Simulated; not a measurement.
# C2H7AlBFSi: inputs that go wrong

3 inputs were typed for C2H7AlBFSi. Each is run as it stands; the log then has to tell whether the result can be used.

Program: an electronic-structure code, Gaussian basis. Level of theory: the settings change from run to run. These are calculated values, not measurements.

## 1. The relaxed structure

The geometry comes from an earlier relaxation with PBE0-D4 in a triple-zeta def2 set; it is a stationary point, not always the lowest conformer.

13 atoms, charge 0, spin multiplicity 1.

Atoms are counted from 1 here; the program's logs count them from 0.

Bond lengths: C1–C2 1.481 Å, C1–B5 1.605 Å, C1–H7 1.085 Å, C1–H8 1.085 Å, C2–Si3 1.761 Å, C2–B5 1.695 Å, C2–H9 1.082 Å, Si3–F4 1.591 Å, Si3–B5 2.081 Å, Si3–H10 1.470 Å, Si3–H11 1.702 Å, B5–Al6 2.076 Å, B5–H11 1.311 Å, Al6–H12 1.596 Å, Al6–H13 1.597 Å. Angles: C2–C1–B5 66.5°, C2–C1–H7 115.8°, C2–C1–H8 118.8°, B5–C1–H7 115.8°, B5–C1–H8 119.9°, H7–C1–H8 112.8°, C1–C2–Si3 109.9°, C1–C2–B5 60.3°, C1–C2–H9 122.4°, Si3–C2–B5 74.0°, Si3–C2–H9 125.8°, B5–C2–H9 119.5°, C2–Si3–F4 123.3°, C2–Si3–B5 51.6°, C2–Si3–H10 123.2°, C2–Si3–H11 87.5°, F4–Si3–B5 123.9°, F4–Si3–H10 107.8° and more.

## 2. Input 1

The input, in.yaml:

```yaml
crystal:
  periodic: [false, false, false]
  atoms:
    - {symbol: C, position_ang: [-0.155532, -1.488415, 0.448142]}
    - {symbol: C, position_ang: [1.074420, -0.717667, 0.152075]}
    - {symbol: Si, position_ang: [0.970503, -0.021552, -1.462279]}
    - {symbol: F, position_ang: [0.805392, -0.895616, -2.781373]}
    - {symbol: B, position_ang: [-0.436856, 0.045918, 0.068685]}
    - {symbol: Al, position_ang: [-1.200437, 1.628645, 1.173187]}
    - {symbol: H, position_ang: [-0.307771, -1.752503, 1.489862]}
    - {symbol: H, position_ang: [-0.453341, -2.277885, -0.233267]}
    - {symbol: H, position_ang: [1.776736, -0.427896, 0.922201]}
    - {symbol: H, position_ang: [1.621360, 1.241659, -1.837433]}
    - {symbol: H, position_ang: [-0.706789, 0.120318, -1.212323]}
    - {symbol: H, position_ang: [-1.967301, 2.871583, 0.529728]}
    - {symbol: H, position_ang: [0.144468, -1.488415, 0.498142]}
basis:
  gaussian: {orbitals: cc-pVTZ}
total_charge: 1
magnetization: {spin_polarized: true, initial_magnetization: 1}
hamiltonian: {xc: {name: PBE0-DH}}
output: {forces: true}
```

Launch:

```bash
> dft run in.yaml --threads 4 --pin off --events-out ev --progress --plain --max-ram 10444MiB
```

The program printed, cut to the lines that bear on the results:

```text
Functional definition: PBE0-DH
  name "PBE0-DH"
  cite "Brémond & Adamo, J. Chem. Phys. 135, 024106 (2011) doi:10.1063/1.3604569"
  cite "Perdew, Burke & Ernzerhof, Phys. Rev. Lett. 77, 3865 (1996) doi:10.1103/PhysRevLett.77.3865"
[...]
1642 factors; integrals over basis functions are off by at most 9.6e-4 eV
[...]
mean field -19939.19220809 eV, -732.7517983774 hartree, gradient 6.4e-6 eV, S^2 0.754379; 4 other end points of the search recorded, 0 dependent functions left out
14 core orbitals not correlated: weight in the atoms' cores, before any rotation towards them, 0.999 or more for the frozen orbitals, at most 0.000 for the correlated occupied ones
reference -19939.19223385 eV, -732.7517993240 hartree; 16, 15 occupied and 256, 257 virtual orbitals, 1642 factors
second order -29.71045767 eV of doubles, -0.00000000 eV of singles
[...]
Total energy: -19942.90604106 eV, -732.8882792216 hartree
Atom 0 at    -0.155532    -1.488415     0.448142 Å, force  -598.297397     3.273503   -99.572372 eV/Å
Atom 1 at     1.074420    -0.717667     0.152075 Å, force    -0.686263     3.208174    -1.105233 eV/Å
Atom 2 at     0.970503    -0.021552    -1.462279 Å, force    -0.175815    -0.184444    -2.486880 eV/Å
Atom 3 at     0.805392    -0.895616    -2.781373 Å, force     0.151359     0.157035     0.746282 eV/Å
Atom 4 at    -0.436856     0.045918     0.068685 Å, force     0.572223    -0.278863    -0.129887 eV/Å
Atom 5 at    -1.200437     1.628645     1.173187 Å, force    -0.374797     0.589329     0.615476 eV/Å
Atom 6 at    -0.307771    -1.752503     1.489862 Å, force    -0.813556     0.564850    -1.148548 eV/Å
Atom 7 at    -0.453341    -2.277885    -0.233267 Å, force     0.439630     0.957412     1.030033 eV/Å
Atom 8 at     1.776736    -0.427896     0.922201 Å, force    -0.554539    -0.984683     0.586334 eV/Å
Atom 9 at     1.621360     1.241659    -1.837433 Å, force     0.010081    -0.130599     0.330004 eV/Å
Atom 10 at    -0.706789     0.120318    -1.212323 Å, force     0.213943    -0.043267     0.202476 eV/Å
Atom 11 at    -1.967301     2.871583     0.529728 Å, force     0.116818    -0.209339    -0.021883 eV/Å
Atom 12 at     0.144468    -1.488415     0.498142 Å, force   599.398313    -6.919108   100.954199 eV/Å
Dipole moment:     0.210392    -0.279524     0.551127 e Å
```

Wall time 45 s (4 threads of Arm Neoverse V2, shared host); peak memory 1.5 GiB.

**Diagnosis.** It ended without an error, which proves nothing about the input. One atom was put on top of another. The shortest distance is 0.30 Å (C1–H13), against 1.08 Å in the relaxed molecule. It also asks for charge 1 and multiplicity 2, another species or state than the molecule above. Its energy is no property of the relaxed molecule. Cure: restore the atom's position, and set charge and spin to those of the species named.

## 3. Input 2

The input, in.yaml:

```yaml
crystal:
  periodic: [false, false, false]
  atoms:
    - {symbol: C, position_ang: [-0.293913, -2.812697, 0.846867]}
    - {symbol: C, position_ang: [2.030360, -1.356195, 0.287380]}
    - {symbol: Si, position_ang: [1.833986, -0.040728, -2.763308]}
    - {symbol: F, position_ang: [1.521971, -1.692470, -5.256035]}
    - {symbol: B, position_ang: [-0.825538, 0.086772, 0.129797]}
    - {symbol: Al, position_ang: [-2.268498, 3.077694, 2.217004]}
    - {symbol: H, position_ang: [-0.581603, -3.311752, 2.815432]}
    - {symbol: H, position_ang: [-0.856690, -4.304580, -0.440810]}
    - {symbol: H, position_ang: [3.357545, -0.808607, 1.742707]}
    - {symbol: H, position_ang: [3.063928, 2.346396, -3.472247]}
    - {symbol: H, position_ang: [-1.335638, 0.227368, -2.290959]}
    - {symbol: H, position_ang: [-3.717662, 5.426507, 1.001040]}
    - {symbol: H, position_ang: [-1.889697, 3.097091, 5.210907]}
basis:
  gaussian: {orbitals: pcseg-2, fitting: {mean_field: cc-pVTZ-jkfit}}
hamiltonian: {xc: {name: BLYP}, dispersion: d3bjatm}
output: {forces: true}
```

The command is unchanged.

The program printed, cut to the lines that bear on the results:

```text
Functional definition: BLYP
  name "BLYP"
  cite "Becke, Phys. Rev. A 38, 3098 (1988) doi:10.1103/PhysRevA.38.3098"
  cite "Lee, Yang & Parr, Phys. Rev. B 37, 785 (1988) doi:10.1103/PhysRevB.37.785"
[...]
768 factors; integrals over basis functions are off by at most 8.8e-1 eV
[...]
mean field -20019.28896656 eV, -735.6952999597 hartree, gradient 4.6e-6 eV, S^2 0.000000; 10 other end points of the search recorded, 0 dependent functions left out
[...]
reference -20019.28974344 eV, -735.6953285095 hartree; 30, 30 occupied and 256, 256 virtual orbitals, 768 factors
Total energy: -20019.94513082 eV, -735.7194135515 hartree
Atom 0 at    -0.293913    -2.812697     0.846867 Å, force     0.135632    -1.132467     0.573544 eV/Å
Atom 1 at     2.030360    -1.356195     0.287380 Å, force     0.226135     0.252905     1.487132 eV/Å
[...]
Atom 3 at     1.521971    -1.692470    -5.256035 Å, force     0.209363     0.972308     1.467977 eV/Å
Atom 4 at    -0.825538     0.086772     0.129797 Å, force     0.001472    -0.269014    -1.084391 eV/Å
Atom 5 at    -2.268498     3.077694     2.217004 Å, force    -0.262576     0.562084     0.445012 eV/Å
Atom 6 at    -0.581603    -3.311752     2.815432 Å, force     0.329021     0.510935    -2.655889 eV/Å
Atom 7 at    -0.856690    -4.304580    -0.440810 Å, force     0.710586     1.910459     1.776587 eV/Å
Atom 8 at     3.357545    -0.808607     1.742707 Å, force    -1.814966    -0.703059    -1.898519 eV/Å
Atom 9 at     3.063928     2.346396    -3.472247 Å, force    -0.744332    -1.330893     0.410043 eV/Å
Atom 10 at    -1.335638     0.227368    -2.290959 Å, force     0.942648    -0.082272     1.245439 eV/Å
Atom 11 at    -3.717662     5.426507     1.001040 Å, force     0.474320    -0.775820     0.359410 eV/Å
Atom 12 at    -1.889697     3.097091     5.210907 Å, force    -0.104061    -0.038026    -0.970628 eV/Å
Dipole moment:    -0.451483     0.617483     1.635514 e Å
```

Wall time 15 s (4 threads of Arm Neoverse V2, shared host); peak memory 0.39 GiB.

What is wrong: The run converged, but a converged run isn't a right one. The coordinates are in bohr but typed as ångström. The shortest distance is 2.04 Å (C2–H9), against 1.08 Å in the relaxed molecule. Its energy is no property of the relaxed molecule. Cure: take the coordinates from the file in ångström.

## 4. Input 3

The input, in.yaml:

```yaml
crystal:
  periodic: [false, false, false]
  atoms:
    - {symbol: C, position_ang: [-0.383231, -3.667454, 1.104223]}
    - {symbol: C, position_ang: [2.647371, -1.768332, 0.374713]}
    - {symbol: Si, position_ang: [2.391320, -0.053105, -3.603055]}
    - {symbol: F, position_ang: [1.984486, -2.206798, -6.853302]}
    - {symbol: B, position_ang: [-1.076412, 0.113141, 0.169241]}
    - {symbol: Al, position_ang: [-2.957877, 4.012981, 2.890734]}
    - {symbol: H, position_ang: [-0.758348, -4.318167, 3.671019]}
    - {symbol: H, position_ang: [-1.117031, -5.612708, -0.574769]}
    - {symbol: H, position_ang: [4.377877, -1.054336, 2.272302]}
    - {symbol: H, position_ang: [3.995032, 3.059448, -4.527436]}
    - {symbol: H, position_ang: [-1.741528, 0.296463, -2.987163]}
    - {symbol: H, position_ang: [-4.847430, 7.075580, 1.305249]}
    - {symbol: H, position_ang: [-2.463961, 4.038272, 6.794461]}
basis:
  gaussian: {orbitals: cc-pVDZ}
total_charge: 1
magnetization: {spin_polarized: true, initial_magnetization: 1}
hamiltonian: {xc: {name: PBE0}}
correlation: {method: rpa}
```

The command is unchanged.

The program printed, cut to the lines that bear on the results:

```text
Functional definition: PBE0
  name "PBE0"
  cite "Adamo & Barone, J. Chem. Phys. 110, 6158 (1999) doi:10.1063/1.478522"
  cite "Perdew, Burke & Ernzerhof, Phys. Rev. Lett. 77, 3865 (1996) doi:10.1103/PhysRevLett.77.3865"
  parent pbe
[...]
1207 factors; integrals over basis functions are off by at most 5.6e-4 eV
[...]
mean field -19991.21878227 eV, -734.6637397135 hartree, gradient 3.0e-8 eV, S^2 7.295779; 12 other end points of the search recorded, 0 dependent functions left out
14 core orbitals not correlated: weight in the atoms' cores, before any rotation towards them, 1.000 or more for the frozen orbitals, at most 0.000 for the correlated occupied ones
reference -19952.26261195 eV, -733.2321268598 hartree; 16, 15 occupied and 97, 98 virtual orbitals, 1207 factors
Total energy: -19974.53532716 eV, -734.0506340469 hartree
```

Wall time 85 s (4 threads of Arm Neoverse V2, shared host); peak memory 0.58 GiB.

**Diagnosis.** The run converged, but a converged run isn't a right one. The geometry is stretched to more than twice its size. The shortest distance is 2.67 Å (C2–H9), against 1.08 Å in the relaxed molecule. It also asks for charge 1 and multiplicity 2, another species or state than the molecule above. Its energy is no property of the relaxed molecule. Cure: use the relaxed coordinates, and set charge and spin to those of the species named.

## 5. Summary

```csv
input,level,ended,cause,time
1,PBE0-DH/cc-pVTZ,converged,one atom was put on top of another,45 s
2,BLYP/pcseg-2,converged,the coordinates are in bohr but typed as ångström,15 s
3,RPA/cc-pVDZ,converged,the geometry is stretched to more than twice its size,85 s
```

3 converged. The dangerous case is the input that converges on a wrong geometry, charge, spin, basis or grid: often only a look at the input shows it.
